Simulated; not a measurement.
# YCu: a listed cell, distorted in several ways

How do energy, forces, pressure and gap of YCu change under moves of single atoms, further strains and shifts, distortions that keep the symmetry, other functionals? Each case is one self-consistent run.

Program: an electronic-structure code. Level of theory: DFT PBE, scalar-relativistic, plane waves, PAW. These are calculated values, not measurements.

**1. The structure to begin with**

Symmetry: Pm-3m, No. 221, cubic system. Conventional cell: a = 3.458 Å, b = 3.458 Å, c = 3.458 Å, α = 90.00°, β = 90.00°, γ = 90.00°. Y (site symmetry m-3m) has 8 Cu at 2.99 Å as nearest neighbours. Cu (site symmetry m-3m) has 8 Y at 2.99 Å as nearest neighbours.

Coordinates:

```xyz
2
Lattice="3.4581 0.0000 0.0000 0.0000 3.4581 0.0000 0.0000 0.0000 3.4581" Properties=species:S:1:pos:R:3 pbc="T T T"
Y     0.0000    0.0000    0.0000
Cu    1.7291    1.7291    1.7291
```

The structure comes from the Materials Project (structure only).

**2. One atom moved**

The change: atom 2 (Cu) moved by 0.15 Å.

input.yaml

```yaml
crystal:
  lattice:
    - [3.45811539, 0.0, 0.0]
    - [0.0, 3.45811539, 0.0]
    - [0.0, 0.0, 3.45811539]
  atoms:
    - { symbol: "Y", position: [0.0, 0.0, 0.0] }
    - { symbol: Cu, position: [0.534712549, 0.4741593354, 0.5029698257] }
basis:
  ecutwfc: 420
kpoints:
  mp_grid: { grid: [10, 10, 10] }
hamiltonian:
  xc: pbe
scf:
  occupations: { method: gaussian, width: 0.1 }
output:
  forces: true
  stress: true
  eigenvalues: true
```

Log, cut to the lines that bear on the results:

```text
Warning: RAYON_NUM_THREADS=1 ignored (pool sized by the plan → 1); use --threads N
[...]
Pseudopotentials: kind: paw
Pseudopotential: Y, paw, valence charge 11, recommended cutoff 420 eV (normal), Y.paw
Pseudopotential: Cu, paw, valence charge 19, recommended cutoff 420 eV (normal), Cu.paw
Functional definition: PBE
[...]
Crystal: 2 atoms, lattice volume = 41.354 Å³
Basis set: ecut = 420 eV, 799 PW (Γ), exchange–correlation on 48×48×48 points (8 copies of the dense FFT grid, shifted against one another)
Bands: 19, of which v1, the nominal top of the filled ones, is band 15 counted from 1 (14 counted from 0)
Symmetry: 1 space group operations
Space group: P1 (ITA 1), of the structure as read, at distance tolerance 3.5e-5 Å
k-points: 504 of 1000 (time reversal used)
[...]
SCF iter   1: F=—  HF=-10474.315132 eV  |F-HF|=—  |Δ(HF+E_count)|=         —  Δρ=2.45e-3  dr2=1.45e-3  ethr=1.77e-3  ⟨swp⟩=5.6  Hψ=39930  notcnv=0
[...]
SCF iter   6: F=-10474.315811 eV  HF=-10474.315811 eV  |F-HF|=5.94e-9  |Δ(HF+E_count)|=   3.04e-7  Δρ=6.03e-6  dr2=9.67e-9  ethr=3.33e-10  ⟨swp⟩=5.3  Hψ=40230  notcnv=0
[...]
SCF converged after 6 iterations
Free energy (F): -10474.315811 eV
[...]
E sigma→0 (E₀):  -10474.313832 eV
Entropy (-TS):   -0.003957 eV (-1.978 meV/atom)
Fermi energy:    12.410305 eV
[...]
--- Forces (eV/Å), atoms counted from 1 ---
  atom   1  Y      0.34667344    -0.26103421     0.03043857
  atom   2  Cu    -0.34667887     0.26103734    -0.03043863
[...]
--- Stress (GPa, compression-positive) ---
        1.996374      -0.414973       0.048581
       -0.414973       2.058214      -0.036711
        0.048581      -0.036711       2.138545
  P = ⅓ Tr σ = 2.0644 GPa (20.644 kbar)
--- Band table (eV; the first three rows and the last of 504) ---
  k-point 0: bands = ["-100.3882", "-57.7527", "-57.7513", "-57.7438", "-30.2021", "-10.0215", "-10.0191", "-10.0181", "5.9403", "8.8140", "8.8350", "9.5484", "9.5688", "9.5689", "12.8790", "12.9255", "17.1752", "17.1861", "17.2017"]
[...]
```

Wall time 30 s (1 thread of an Arm CPU, shared host); peak memory 0.64 GiB.

Sizes of the forces (eV/Å): Y1 0.44, Cu2 0.44.

**3. One atom moved**

What differs from the listed cell: atom 1 (Y) moved by 0.09 Å.

input.yaml: that of step 2 with these lines changed.

```diff
@@ -6,4 +6,4 @@
   atoms:
-    - { symbol: "Y", position: [0.0, 0.0, 0.0] }
-    - { symbol: Cu, position: [0.534712549, 0.4741593354, 0.5029698257] }
+    - { symbol: "Y", position: [0.0193486892, -0.007313232, -0.0157947303] }
+    - { symbol: Cu, position: [0.5, 0.5, 0.5] }
 basis:
```

Log, cut to the lines that bear on the results:

```text
Warning: RAYON_NUM_THREADS=1 ignored (pool sized by the plan → 1); use --threads N
[...]
[... 4 set-up lines as earlier in the session ...]
[...]
Crystal: 2 atoms, lattice volume = 41.354 Å³
Basis set: ecut = 420 eV, 799 PW (Γ), exchange–correlation on 48×48×48 points (8 copies of the dense FFT grid, shifted against one another)
Bands: 19, of which v1, the nominal top of the filled ones, is band 15 counted from 1 (14 counted from 0)
[... 2 set-up lines as earlier in the session ...]
k-points: 504 of 1000 (time reversal used)
[...]
SCF iter   1: F=—  HF=-10474.335756 eV  |F-HF|=—  |Δ(HF+E_count)|=         —  Δρ=2.39e-3  dr2=1.38e-3  ethr=1.77e-3  ⟨swp⟩=5.7  Hψ=40074  notcnv=0
[...]
SCF iter   6: F=-10474.336475 eV  HF=-10474.336475 eV  |F-HF|=2.30e-9  |Δ(HF+E_count)|=   1.36e-7  Δρ=6.56e-6  dr2=1.70e-8  ethr=1.91e-10  ⟨swp⟩=4.6  Hψ=35174  notcnv=0
[...]
SCF converged after 6 iterations
Free energy (F): -10474.336475 eV
[...]
E sigma→0 (E₀):  -10474.334458 eV
Entropy (-TS):   -0.004035 eV (-2.017 meV/atom)
Fermi energy:    12.413562 eV
[...]
--- Forces (eV/Å), atoms counted from 1 ---
  atom   1  Y     -0.19009550     0.07235499     0.15559950
  atom   2  Cu     0.19010631    -0.07235921    -0.15560842
[...]
--- Stress (GPa, compression-positive) ---
        1.784935      -0.066243      -0.142266
       -0.066243       1.821201       0.054268
       -0.142266       0.054268       1.798910
  P = ⅓ Tr σ = 1.8017 GPa (18.017 kbar)
--- Band table (eV; the first three rows and the last of 504) ---
  k-point 0: bands = ["-100.3719", "-57.7347", "-57.7330", "-57.7312", "-30.2092", "-10.0257", "-10.0247", "-10.0244", "5.9378", "8.8346", "8.8403", "9.5733", "9.5807", "9.5807", "12.9145", "12.9272", "17.1965", "17.2004", "17.2047"]
[...]
```

Wall time 28 s (1 thread of an Arm CPU, shared host); peak memory 0.64 GiB.

**4. A distortion of lower symmetry**

The change: strain xx, yy, zz, yz, xz, xy = +3.6, +0.8, -3.8, +1.2, -3.6, +0.6 %.

input.yaml

```yaml
crystal:
  lattice:
    - [3.5837833033, 0.0210599227, -0.1248033844]
    - [0.0210599227, 3.4874402085, 0.0407711804]
    - [-0.1248033844, 0.0407711804, 3.3281248325]
  atoms:
    - { symbol: "Y", position: [0.0, 0.0, 0.0] }
    - { symbol: Cu, position: [0.5, 0.5, 0.5] }
basis:
  ecutwfc: 420
kpoints:
  mp_grid: { grid: [10, 10, 12] }
hamiltonian:
  xc: pbe
scf:
  occupations: { method: gaussian, width: 0.1 }
output:
  forces: true
  stress: true
  eigenvalues: true
```

Log, cut to the lines that bear on the results:

```text
Warning: RAYON_NUM_THREADS=1 ignored (pool sized by the plan → 1); use --threads N
[...]
[... 4 set-up lines as earlier in the session ...]
[...]
Crystal: 2 atoms, lattice volume = 41.534 Å³
Basis set: ecut = 420 eV, 805 PW (Γ), exchange–correlation on 48×48×48 points (8 copies of the dense FFT grid, shifted against one another)
Bands: 19, of which v1, the nominal top of the filled ones, is band 15 counted from 1 (14 counted from 0)
Symmetry: 2 space group operations
Space group: P-1 (ITA 2), of the structure as read, at distance tolerance 3.5e-5 Å
k-points: 604 of 1200
[...]
SCF iter   1: F=—  HF=-10474.294277 eV  |F-HF|=—  |Δ(HF+E_count)|=         —  Δρ=2.01e-3  dr2=1.20e-3  ethr=1.77e-3  ⟨swp⟩=5.7  Hψ=47785  notcnv=0
[...]
SCF iter   6: F=-10474.294826 eV  HF=-10474.294826 eV  |F-HF|=2.15e-10  |Δ(HF+E_count)|=   2.25e-7  Δρ=5.19e-6  dr2=5.26e-9  ethr=3.33e-10  ⟨swp⟩=5.7  Hψ=49227  notcnv=0
[...]
SCF converged after 6 iterations
Free energy (F): -10474.294826 eV
[...]
E sigma→0 (E₀):  -10474.291793 eV
Entropy (-TS):   -0.006067 eV (-3.033 meV/atom)
Fermi energy:    12.351066 eV
[...]
--- Forces (eV/Å), atoms counted from 1 ---
  atom   1  Y      0.00000000     0.00000000     0.00000000
  atom   2  Cu     0.00000000     0.00000000     0.00000000
[...]
--- Stress (GPa, compression-positive) ---
       -1.044238      -0.722533       2.790207
       -0.722533       0.956664      -0.951637
        2.790207      -0.951637       4.333164
  P = ⅓ Tr σ = 1.4152 GPa (14.152 kbar)
--- Band table (eV; the first three rows and the last of 604) ---
  k-point 0: bands = ["-100.4328", "-57.8310", "-57.7923", "-57.7589", "-30.2946", "-10.1545", "-10.1206", "-10.0438", "5.8903", "8.7451", "8.8198", "9.3919", "9.5377", "9.6111", "12.7605", "12.9560", "16.9193", "17.0840", "17.3015"]
[...]
```

Wall time 20 s (1 thread of an Arm CPU, shared host); peak memory 0.61 GiB.

**5. One atom moved**

What differs from the listed cell: atom 1 (Y) moved by 0.04 Å.

input.yaml

```yaml
crystal:
  lattice:
    - [3.45811539, 0.0, 0.0]
    - [0.0, 3.45811539, 0.0]
    - [0.0, 0.0, 3.45811539]
  atoms:
    - { symbol: "Y", position: [-0.0015384102, 0.0041438756, 0.0122378797] }
    - { symbol: Cu, position: [0.5, 0.5, 0.5] }
basis:
  ecutwfc: 420
kpoints:
  mp_grid: { grid: [10, 10, 10] }
hamiltonian:
  xc: pbe
scf:
  occupations: { method: gaussian, width: 0.1 }
output:
  forces: true
  stress: true
  eigenvalues: true
  populations: true
```

Log, cut to the lines that bear on the results:

```text
Warning: RAYON_NUM_THREADS=1 ignored (pool sized by the plan → 1); use --threads N
[...]
[... 4 set-up lines as earlier in the session ...]
[...]
Crystal: 2 atoms, lattice volume = 41.354 Å³
Basis set: ecut = 420 eV, 799 PW (Γ), exchange–correlation on 48×48×48 points (8 copies of the dense FFT grid, shifted against one another)
Bands: 19, of which v1, the nominal top of the filled ones, is band 15 counted from 1 (14 counted from 0)
[... 2 set-up lines as earlier in the session ...]
k-points: 504 of 1000 (time reversal used)
[...]
SCF converged after 6 iterations
Free energy (F): -10474.345079 eV
[...]
E sigma→0 (E₀):  -10474.343040 eV
Entropy (-TS):   -0.004077 eV (-2.038 meV/atom)
Fermi energy:    12.414963 eV
[...]
--- Forces (eV/Å), atoms counted from 1 ---
  atom   1  Y      0.01501512    -0.04043161    -0.11905956
  atom   2  Cu    -0.01501582     0.04043387     0.11906612
[...]
--- Stress (GPa, compression-positive) ---
        1.697008      -0.002983      -0.008773
       -0.002983       1.695366       0.023623
       -0.008773       0.023623       1.680766
  P = ⅓ Tr σ = 1.6910 GPa (16.910 kbar)
--- Band table (eV; the first three rows and the last of 504) ---
  k-point 0: bands = ["-100.3650", "-57.7264", "-57.7263", "-57.7256", "-30.2123", "-10.0273", "-10.0272", "-10.0271", "5.9368", "8.8415", "8.8443", "9.5838", "9.5856", "9.5857", "12.9256", "12.9321", "17.2050", "17.2053", "17.2084"]
[...]
--- Löwdin populations: 2 sites ---
  site symbol       q [e]
     0      Y     11.1482
     1     Cu     18.6533
  spilling = 0.006616 (of n_electrons = 30.000000)
```

Wall time 38 s (1 thread of an Arm CPU, shared host); peak memory 0.62 GiB.

Per atom:

```
atom  Löwdin electrons
  Y1             11.15
 Cu2             18.65
```

The Löwdin counts miss 0.20 of the 30 electrons, which the atomic orbitals do not span, so they are no charges.

Sizes of the forces (eV/Å): Y1 0.13, Cu2 0.13.

**6. Another functional, on a distorted cell: LDA**

Against the listed cell: strain xx, yy, zz, yz, xz, xy = -2.9, -2.9, -2.9, +0.0, +0.0, +0.0 %.

input.yaml

```yaml
crystal:
  lattice:
    - [3.3589366406, 0.0, 0.0]
    - [0.0, 3.3589366406, 0.0]
    - [0.0, 0.0, 3.3589366406]
  atoms:
    - { symbol: "Y", position: [0.0, 0.0, 0.0] }
    - { symbol: Cu, position: [0.5, 0.5, 0.5] }
basis:
  ecutwfc: 420
kpoints:
  mp_grid: { grid: [12, 12, 12] }
hamiltonian:
  xc: lda
scf:
  occupations: { method: gaussian, width: 0.1 }
output:
  forces: true
  stress: true
  eigenvalues: true
```

Log, cut to the lines that bear on the results:

```text
Warning: RAYON_NUM_THREADS=1 ignored (pool sized by the plan → 1); use --threads N
[...]
[... 3 set-up lines as earlier in the session ...]
Functional definition: SPW92
[...]
Crystal: 2 atoms, lattice volume = 37.897 Å³
Basis set: ecut = 420 eV, 739 PW (Γ)
Bands: 19, of which v1, the nominal top of the filled ones, is band 15 counted from 1 (14 counted from 0)
Symmetry: 48 space group operations
Space group: Pm-3m (ITA 221), of the structure as read, at distance tolerance 3.4e-5 Å
k-points: 84 of 1728
[...]
SCF iter   1: F=—  HF=-10301.733958 eV  |F-HF|=—  |Δ(HF+E_count)|=         —  Δρ=1.45e-2  dr2=3.58e-2  ethr=1.77e-3  ⟨swp⟩=5.5  Hψ=6647  notcnv=0
[...]
SCF iter   6: F=-10301.726851 eV  HF=-10301.726851 eV  |F-HF|=9.91e-10  |Δ(HF+E_count)|=   1.39e-8  Δρ=3.35e-6  dr2=2.00e-9  ethr=3.33e-10  ⟨swp⟩=4.2  Hψ=5558  notcnv=0
[...]
SCF converged after 6 iterations
Free energy (F): -10301.726851 eV
[...]
E sigma→0 (E₀):  -10301.724377 eV
Entropy (-TS):   -0.004949 eV (-2.474 meV/atom)
Fermi energy:    13.493912 eV
[...]
--- Forces (eV/Å), atoms counted from 1 ---
  atom   1  Y     -0.00000000     0.00000000     0.00000000
  atom   2  Cu     0.00000000     0.00000000     0.00000000
[...]
--- Stress (GPa, compression-positive) ---
        1.764000      -0.000000       0.000000
       -0.000000       1.764000       0.000000
       -0.000000      -0.000000       1.764000
  P = ⅓ Tr σ = 1.7640 GPa (17.640 kbar)
--- Band table (eV; the first three rows and the last of 84) ---
  k-point 0: bands = ["-98.7420", "-56.5459", "-56.5459", "-56.5459", "-28.8530", "-8.6725", "-8.6725", "-8.6725", "6.6535", "9.4757", "9.4757", "10.3364", "10.3364", "10.3364", "13.9132", "13.9132", "18.6478", "18.6478", "18.6478"]
[...]
```

Wall time 2.8 s (1 thread of an Arm CPU, shared host); peak memory 0.33 GiB.

**7. One atom moved**

The change: atom 2 (Cu) moved by 0.38 Å.

input.yaml

```yaml
crystal:
  lattice:
    - [3.45811539, 0.0, 0.0]
    - [0.0, 3.45811539, 0.0]
    - [0.0, 0.0, 3.45811539]
  atoms:
    - { symbol: "Y", position: [0.0, 0.0, 0.0] }
    - { symbol: Cu, position: [0.4827131275, 0.5954710768, 0.5484338957] }
basis:
  ecutwfc: 420
kpoints:
  mp_grid: { grid: [10, 10, 10] }
hamiltonian:
  xc: pbe
scf:
  occupations: { method: gaussian, width: 0.1 }
output:
  forces: true
  stress: true
  eigenvalues: true
  populations: true
```

Log, cut to the lines that bear on the results:

```text
Warning: RAYON_NUM_THREADS=1 ignored (pool sized by the plan → 1); use --threads N
[...]
[... 4 set-up lines as earlier in the session ...]
[...]
Crystal: 2 atoms, lattice volume = 41.354 Å³
Basis set: ecut = 420 eV, 799 PW (Γ), exchange–correlation on 48×48×48 points (8 copies of the dense FFT grid, shifted against one another)
Bands: 19, of which v1, the nominal top of the filled ones, is band 15 counted from 1 (14 counted from 0)
[... 2 set-up lines as earlier in the session ...]
k-points: 504 of 1000 (time reversal used)
[...]
SCF converged after 7 iterations
Free energy (F): -10474.133518 eV
[...]
E sigma→0 (E₀):  -10474.131480 eV
Entropy (-TS):   -0.004076 eV (-2.038 meV/atom)
Fermi energy:    12.385648 eV
[...]
--- Forces (eV/Å), atoms counted from 1 ---
  atom   1  Y     -0.22636229     1.04893102     0.60528561
  atom   2  Cu     0.22635940    -1.04893769    -0.60527817
[...]
--- Stress (GPa, compression-positive) ---
        4.817999      -0.780545      -0.465360
       -0.780545       3.458635       2.079730
       -0.465360       2.079730       4.421663
  P = ⅓ Tr σ = 4.2328 GPa (42.328 kbar)
--- Band table (eV; the first three rows and the last of 504) ---
  k-point 0: bands = ["-100.5188", "-57.9037", "-57.8881", "-57.8480", "-30.1501", "-9.9941", "-9.9784", "-9.9731", "5.9604", "8.6378", "8.7969", "9.3474", "9.4703", "9.4730", "12.6056", "12.9255", "17.0543", "17.0678", "17.1975"]
[...]
--- Löwdin populations: 2 sites ---
  site symbol       q [e]
     0      Y     11.1655
     1     Cu     18.6462
  spilling = 0.006277 (of n_electrons = 30.000000)
```

Wall time 43 s (1 thread of an Arm CPU, shared host); peak memory 0.63 GiB.

Per atom:

```
atom  Löwdin electrons
  Y1             11.17
 Cu2             18.65
```

The Löwdin counts miss 0.19 of the 30 electrons, which the atomic orbitals do not span, so they are no charges.

**8. A distortion that keeps the symmetry**

Against the listed cell: strain xx, yy, zz, yz, xz, xy = -0.9, -0.9, -0.9, +0.0, +0.0, +0.0 %.

input.yaml

```yaml
crystal:
  lattice:
    - [3.4253670373, 0.0, 0.0]
    - [0.0, 3.4253670373, 0.0]
    - [0.0, 0.0, 3.4253670373]
  atoms:
    - { symbol: "Y", position: [0.0, 0.0, 0.0] }
    - { symbol: Cu, position: [0.5, 0.5, 0.5] }
basis:
  ecutwfc: 420
kpoints:
  mp_grid: { grid: [12, 12, 12] }
hamiltonian:
  xc: pbe
scf:
  occupations: { method: gaussian, width: 0.1 }
output:
  forces: true
  stress: true
  eigenvalues: true
```

Log, cut to the lines that bear on the results:

```text
Warning: RAYON_NUM_THREADS=1 ignored (pool sized by the plan → 1); use --threads N
[...]
[... 4 set-up lines as earlier in the session ...]
[...]
Crystal: 2 atoms, lattice volume = 40.190 Å³
Basis set: ecut = 420 eV, 751 PW (Γ), exchange–correlation on 48×48×48 points (8 copies of the dense FFT grid, shifted against one another)
Bands: 19, of which v1, the nominal top of the filled ones, is band 15 counted from 1 (14 counted from 0)
[... 2 set-up lines as earlier in the session ...]
k-points: 84 of 1728
[...]
SCF iter   1: F=—  HF=-10474.331274 eV  |F-HF|=—  |Δ(HF+E_count)|=         —  Δρ=3.22e-3  dr2=2.51e-3  ethr=1.77e-3  ⟨swp⟩=5.5  Hψ=6632  notcnv=0
[...]
SCF iter   7: F=-10474.331632 eV  HF=-10474.331632 eV  |F-HF|=3.82e-11  |Δ(HF+E_count)|=   3.11e-9  Δρ=1.40e-6  dr2=4.32e-10  ethr=1.01e-10  ⟨swp⟩=4.1  Hψ=4920  notcnv=0
[...]
SCF converged after 7 iterations
Free energy (F): -10474.331632 eV
[...]
E sigma→0 (E₀):  -10474.329239 eV
Entropy (-TS):   -0.004785 eV (-2.392 meV/atom)
Fermi energy:    12.900366 eV
[...]
--- Forces (eV/Å), atoms counted from 1 ---
  atom   1  Y     -0.00000000     0.00000000    -0.00000000
  atom   2  Cu     0.00000000    -0.00000000     0.00000000
[...]
--- Stress (GPa, compression-positive) ---
        3.770682      -0.000000       0.000000
        0.000000       3.770682       0.000000
        0.000000       0.000000       3.770682
  P = ⅓ Tr σ = 3.7707 GPa (37.707 kbar)
--- Band table (eV; the first three rows and the last of 84) ---
  k-point 0: bands = ["-100.0099", "-57.3697", "-57.3697", "-57.3697", "-29.7110", "-9.5176", "-9.5176", "-9.5176", "6.2723", "9.1607", "9.1607", "9.9426", "9.9426", "9.9426", "13.3621", "13.3621", "17.7741", "17.7741", "17.7741"]
[...]
```

Run time: 3.3 s. Hardware: 1 thread of an Arm CPU, shared host; peak memory 0.34 GiB.

**9. A distortion of lower symmetry**

The change: strain xx, yy, zz, yz, xz, xy = +6.4, +6.4, +0.4, +0.0, +0.0, +0.0 %.

input.yaml

```yaml
crystal:
  lattice:
    - [3.6777402984, 0.0, 0.0]
    - [0.0, 3.6777402984, 0.0]
    - [0.0, 0.0, 3.470253375]
  atoms:
    - { symbol: "Y", position: [0.0, 0.0, 0.0] }
    - { symbol: Cu, position: [0.5, 0.5, 0.5] }
basis:
  ecutwfc: 420
kpoints:
  mp_grid: { grid: [10, 10, 10] }
hamiltonian:
  xc: pbe
scf:
  occupations: { method: gaussian, width: 0.1 }
output:
  forces: true
  stress: true
  eigenvalues: true
```

Log, cut to the lines that bear on the results:

```text
Warning: RAYON_NUM_THREADS=1 ignored (pool sized by the plan → 1); use --threads N
[...]
[... 4 set-up lines as earlier in the session ...]
[...]
Crystal: 2 atoms, lattice volume = 46.938 Å³
Basis set: ecut = 420 eV, 907 PW (Γ), exchange–correlation on 50×50×48 points (8 copies of the dense FFT grid, shifted against one another)
Bands: 19, of which v1, the nominal top of the filled ones, is band 15 counted from 1 (14 counted from 0)
Symmetry: 16 space group operations
Space group: P4/mmm (ITA 123), of the structure as read, at distance tolerance 3.6e-5 Å
k-points: 126 of 1000
[...]
SCF iter   1: F=—  HF=-10474.234362 eV  |F-HF|=—  |Δ(HF+E_count)|=         —  Δρ=2.63e-3  dr2=2.67e-3  ethr=1.77e-3  ⟨swp⟩=5.5  Hψ=9927  notcnv=0
[...]
SCF iter   6: F=-10474.234637 eV  HF=-10474.234637 eV  |F-HF|=3.70e-9  |Δ(HF+E_count)|=   3.81e-7  Δρ=8.21e-6  dr2=2.58e-8  ethr=3.33e-10  ⟨swp⟩=5.2  Hψ=10161  notcnv=0
[...]
SCF converged after 6 iterations
Free energy (F): -10474.234637 eV
[...]
E sigma→0 (E₀):  -10474.231475 eV
Entropy (-TS):   -0.006324 eV (-3.162 meV/atom)
Fermi energy:    10.666115 eV
[...]
--- Forces (eV/Å), atoms counted from 1 ---
  atom   1  Y     -0.00000000     0.00000000     0.00000000
  atom   2  Cu     0.00000000    -0.00000000    -0.00000000
[...]
--- Stress (GPa, compression-positive) ---
       -7.272063       0.000000       0.000000
        0.000000      -7.272063      -0.000000
        0.000000      -0.000000      -3.354738
  P = ⅓ Tr σ = -5.9663 GPa (-59.663 kbar)
--- Band table (eV; the first three rows and the last of 126) ---
  k-point 0: bands = ["-101.8639", "-59.2348", "-59.2348", "-59.2177", "-32.3520", "-12.2048", "-12.2048", "-12.1453", "4.5915", "7.4817", "7.5258", "8.0345", "8.1149", "8.1149", "11.0272", "11.2031", "14.6637", "14.9391", "14.9391"]
[...]
```

It took 5.3 s on 1 thread of an Arm CPU, shared host; peak memory 0.38 GiB.

**10. All points side by side**

| step | case | energy (meV/atom) | pressure (GPa) | largest force (eV/Å) | gap on the mesh (eV) |
| --- | --- | --- | --- | --- | --- |
| 2 | one atom moved | +0.0 | 2.1 | 0.44 | 0.00 |
| 3 | one atom moved | -10.3 | 1.8 | 0.26 | 0.00 |
| 4 | a distortion of lower symmetry | +11.0* | 1.4 | 0.00 | 0.00 |
| 5 | one atom moved | -14.6 | 1.7 | 0.13 | 0.00 |
| 6 | another functional, on a distorted cell: LDA | n/a | 1.8 | 0.00 | 0.00 |
| 7 | one atom moved | +91.2 | 4.2 | 1.23 | 0.00 |
| 8 | a distortion that keeps the symmetry | -7.7* | 3.8 | 0.00 | 0.00 |
| 9 | a distortion of lower symmetry | +41.2 | -6.0 | 0.00 | 0.00 |

Energies are counted from step 2, with the smearing taken to zero; a star marks another k mesh, which can shift energies by itself, so starred rows don't rank against the others. Other atoms or functionals have another zero of energy (n/a). A gap of 0.00 means none on the mesh at this level.

In words: Among the distorted cells of the listed formula and level the largest force, 1.23 eV/Å, comes in step 7, shared by 2 atoms. The distorted cells of the listed formula and level show no gap on the mesh.
